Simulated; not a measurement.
# K⁺ in [Ar]: an all-electron calculation

What are the levels of the potassium ion K+, how large are its shells, and how does its energy divide?

Method: Dirac Kohn-Sham, PW91, spin-unpolarised, spherical densities, point nucleus. Code: a radial shooting solver on a logarithmic mesh, Libxc functionals.

## Step 1: The atom as given

| Item | Value |
| --- | --- |
| element | potassium (Z = 19) |
| charge | +1 |
| electrons | 18 |
| configuration | [Ar] |

The outer shells:

K⁺
```
[Ne] core
3s [↑↓]
3p [↑↓][↑↓][↑↓]
```

## Step 2: Self-consistent calculation

The run's settings:

```text
Z 19
configuration [Ar] 4s0 3d0 4p0 4f0
relativity Dirac
functional pw91,pw91
spin unpolarised
j_filling energy
nucleus point
c 137.035999084
```

Run with:

```sh
> python run_ks.py task.json out
```

All runs below come from this command, one after another.

What does the calculation give?

**Answer**, as computed:

| quantity | value |
| --- | --- |
| total energy | -602.13922 hartree |
| exchange-correlation share of it | 5.56 % |
| −T/E | 1.0069 |
| highest occupied level | 3p3/2, -24.862 eV |
| most extended occupied level | 3p3/2, <r> = 1.43 bohr |
| radius at density 0.001 e/bohr³ | 3.31 bohr |
| maxima of the radial density | 3 |
| ionisation energy, NIST | 31.625 (exp.) eV |

3 principal shells are occupied and 3 maxima appear in the radial density. −T/E is 1.007: with relativity the kinetic term as defined here no longer equals −E. Minus the highest eigenvalue, 24.862 eV, is 79 % of the tabulated ionisation energy (31.625 eV); the potential of a semilocal functional falls off too fast, so its top eigenvalue is too shallow. 

**Sources of the measured values.**

NIST reports: ionisation energy of K⁺ 31.625 eV.

Run time: the run behind this needed 0.12 s of wall time on one thread of Arm Neoverse N1. The host was shared with other jobs.
